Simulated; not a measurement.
Molecular dynamics of Cs2Li3GaO4

Input file:

```yaml
accuracy: low
crystal:
  lattice:
    - [-2.4543853273, 4.9182648795, 5.5115339463]
    - [2.5856163024, -5.0438433092, 5.6729601352]
    - [2.2648068271, 4.948548141, -5.6173667259]
  atoms:
    - { symbol: Cs, position: [0.34178146, 0.26582025, 0.62287879] }
    - { symbol: Cs, position: [0.66712947, 0.68832264, 0.32636856] }
    - { symbol: Cs, position: [0.86602117, 0.22287336, 0.08913176] }
    - { symbol: Cs, position: [0.14391359, 0.80104696, 0.90793644] }
    - { symbol: Li, position: [0.5119493, 0.76691951, 0.7625174] }
    - { symbol: Li, position: [0.9721951, 0.2399391, 0.7547463] }
    - { symbol: Li, position: [0.03868459, 0.76001739, 0.29656666] }
    - { symbol: Li, position: [0.31311249, 0.7341251, 0.50289967] }
    - { symbol: Li, position: [0.5125352, 0.2803693, 0.28582633] }
    - { symbol: Li, position: [0.73356318, 0.25217226, 0.48400114] }
    - { symbol: Ga, position: [0.74738647, 0.76862105, 0.02015854] }
    - { symbol: Ga, position: [0.26778438, 0.24919751, 0.01213154] }
    - { symbol: O, position: [0.05768685, 0.942657, 0.65690732] }
    - { symbol: O, position: [0.22810764, 0.52008211, 0.08346422] }
    - { symbol: O, position: [0.75777019, 0.42534194, 0.87778901] }
    - { symbol: O, position: [0.55137625, 0.93632146, 0.1478194] }
    - { symbol: O, position: [0.95098392, 0.07582443, 0.36809406] }
    - { symbol: O, position: [0.71205491, 0.60216351, 0.66400206] }
    - { symbol: O, position: [0.4648641, 0.07104334, 0.89970898] }
    - { symbol: O, position: [0.29207481, 0.38610277, 0.35346081] }
basis:
  ecutwfc: 420.0
kpoints:
  mp_grid: { grid: [1, 2, 2] }
hamiltonian:
  xc: pbesol
scf:
  occupations: { method: fermi_dirac, width: 0.05 }
  lower_state_search: "off"
md:
  timestep: 1
  n_steps: 400
  ensemble: nvt_langevin
  temperature: 1440.0
  initial_velocities: maxwell_boltzmann
  seed: 442552
  friction: 0.02
```

Launched with:

```bash
$ dft run input.yaml --threads 1 --pin off --max-ram 3072MiB --backend cpu --events-out ev --progress --plain --runs-dir out
```

It goes on from the last frame of an earlier run, with new velocities.

Output, in part (step lines):

```
md step     0: t =     0.00 fs  T =  1368.0 K  F+E_penalty+E_count = -35546.97192233 eV  E_kin = 3.536554 eV  (9 SCF iters)
md step     1: t =     1.00 fs  T =  1448.4 K  F+E_penalty+E_count = -35546.94673022 eV  E_kin = 3.744341 eV  (7 SCF iters)
md step     2: t =     2.00 fs  T =  1381.3 K  F+E_penalty+E_count = -35546.91031293 eV  E_kin = 3.570813 eV  (7 SCF iters)
md step     3: t =     3.00 fs  T =  1397.9 K  F+E_penalty+E_count = -35546.86634992 eV  E_kin = 3.613795 eV  (7 SCF iters)
md step     4: t =     4.00 fs  T =  1433.8 K  F+E_penalty+E_count = -35546.79886095 eV  E_kin = 3.706640 eV  (7 SCF iters)
md step     5: t =     5.00 fs  T =  1425.3 K  F+E_penalty+E_count = -35546.70743160 eV  E_kin = 3.684719 eV  (6 SCF iters)
md step     6: t =     6.00 fs  T =  1289.8 K  F+E_penalty+E_count = -35546.61168571 eV  E_kin = 3.334343 eV  (6 SCF iters)
md step     7: t =     7.00 fs  T =  1198.6 K  F+E_penalty+E_count = -35546.53007947 eV  E_kin = 3.098686 eV  (6 SCF iters)
[... lines left out ...]
md step   399: t =   399.00 fs  T =  1364.2 K  F+E_penalty+E_count = -35545.56580677 eV  E_kin = 3.526699 eV  (6 SCF iters)
md step   400: t =   400.00 fs  T =  1335.9 K  F+E_penalty+E_count = -35545.60658419 eV  E_kin = 3.453482 eV  (8 SCF iters)
```

The steps, from the saved trajectory:

```json
{"time (fs)": "0.0", "T (K)": "1368", "potential energy less start (eV)": "0.000"}
{"time (fs)": "13.0", "T (K)": "1540", "potential energy less start (eV)": "0.664"}
{"time (fs)": "26.0", "T (K)": "1805", "potential energy less start (eV)": "0.368"}
{"time (fs)": "39.0", "T (K)": "1239", "potential energy less start (eV)": "1.270"}
{"time (fs)": "52.0", "T (K)": "1627", "potential energy less start (eV)": "-0.471"}
{"time (fs)": "65.0", "T (K)": "919", "potential energy less start (eV)": "0.809"}
{"time (fs)": "78.0", "T (K)": "1018", "potential energy less start (eV)": "0.954"}
{"time (fs)": "91.0", "T (K)": "1267", "potential energy less start (eV)": "0.602"}
{"time (fs)": "104.0", "T (K)": "1142", "potential energy less start (eV)": "0.428"}
{"time (fs)": "117.0", "T (K)": "1189", "potential energy less start (eV)": "0.923"}
{"time (fs)": "130.0", "T (K)": "1383", "potential energy less start (eV)": "1.577"}
{"time (fs)": "143.0", "T (K)": "1528", "potential energy less start (eV)": "1.478"}
{"time (fs)": "156.0", "T (K)": "1685", "potential energy less start (eV)": "1.204"}
{"time (fs)": "169.0", "T (K)": "1400", "potential energy less start (eV)": "0.759"}
{"time (fs)": "182.0", "T (K)": "1857", "potential energy less start (eV)": "-0.175"}
{"time (fs)": "195.0", "T (K)": "1311", "potential energy less start (eV)": "0.926"}
{"time (fs)": "208.0", "T (K)": "1567", "potential energy less start (eV)": "0.657"}
{"time (fs)": "221.0", "T (K)": "1086", "potential energy less start (eV)": "1.129"}
{"time (fs)": "234.0", "T (K)": "1544", "potential energy less start (eV)": "1.276"}
{"time (fs)": "247.0", "T (K)": "1246", "potential energy less start (eV)": "1.606"}
{"time (fs)": "260.0", "T (K)": "1144", "potential energy less start (eV)": "1.326"}
{"time (fs)": "273.0", "T (K)": "1328", "potential energy less start (eV)": "1.226"}
{"time (fs)": "286.0", "T (K)": "1206", "potential energy less start (eV)": "1.878"}
{"time (fs)": "299.0", "T (K)": "1163", "potential energy less start (eV)": "2.006"}
{"time (fs)": "312.0", "T (K)": "1492", "potential energy less start (eV)": "0.783"}
{"time (fs)": "325.0", "T (K)": "1575", "potential energy less start (eV)": "0.598"}
{"time (fs)": "338.0", "T (K)": "1411", "potential energy less start (eV)": "0.328"}
{"time (fs)": "351.0", "T (K)": "1416", "potential energy less start (eV)": "0.813"}
{"time (fs)": "364.0", "T (K)": "1650", "potential energy less start (eV)": "0.706"}
{"time (fs)": "377.0", "T (K)": "1277", "potential energy less start (eV)": "1.293"}
{"time (fs)": "390.0", "T (K)": "1203", "potential energy less start (eV)": "1.354"}
```

The run went to its last step. A run of 0.4 ps of so small a system gives no equilibrium averages. Limits of this set-up: coarse k mesh, low accuracy level.

Mean squared displacements from the first frame to the last, about the centre of mass: Cs 0.11 Å², Li 0.29 Å², Ga 0.23 Å², O 0.18 Å².

Last frame:

```xyz
20
Lattice="-2.4544 4.9183 5.5115 2.5856 -5.0438 5.6730 2.2648 4.9485 -5.6174" Properties=species:S:1:pos:R:3
Cs 1.391 3.274 -0.062
Cs 1.491 1.136 5.440
Cs -0.866 3.834 5.230
Cs 4.009 1.229 -0.089
Li 2.989 2.485 2.961
Li -0.069 7.112 2.855
Li 2.690 -2.338 2.576
Li 3.070 -0.256 3.081
Li 0.788 2.183 3.134
Li -0.126 4.852 2.556
Ga 0.028 0.090 8.377
Ga 0.532 -0.185 2.474
O 4.056 -1.498 1.982
O 1.536 -1.181 3.710
O 1.242 6.048 1.854
O 1.359 -1.166 7.298
O -1.260 5.854 3.758
O 1.400 3.827 3.782
O 1.676 5.828 -2.084
O 1.673 0.997 1.838
```

Run time: 22 min on 1 thread of AMD EPYC 7R13 Processor (Zen 3), on a shared host, peak memory 0.76 GiB.
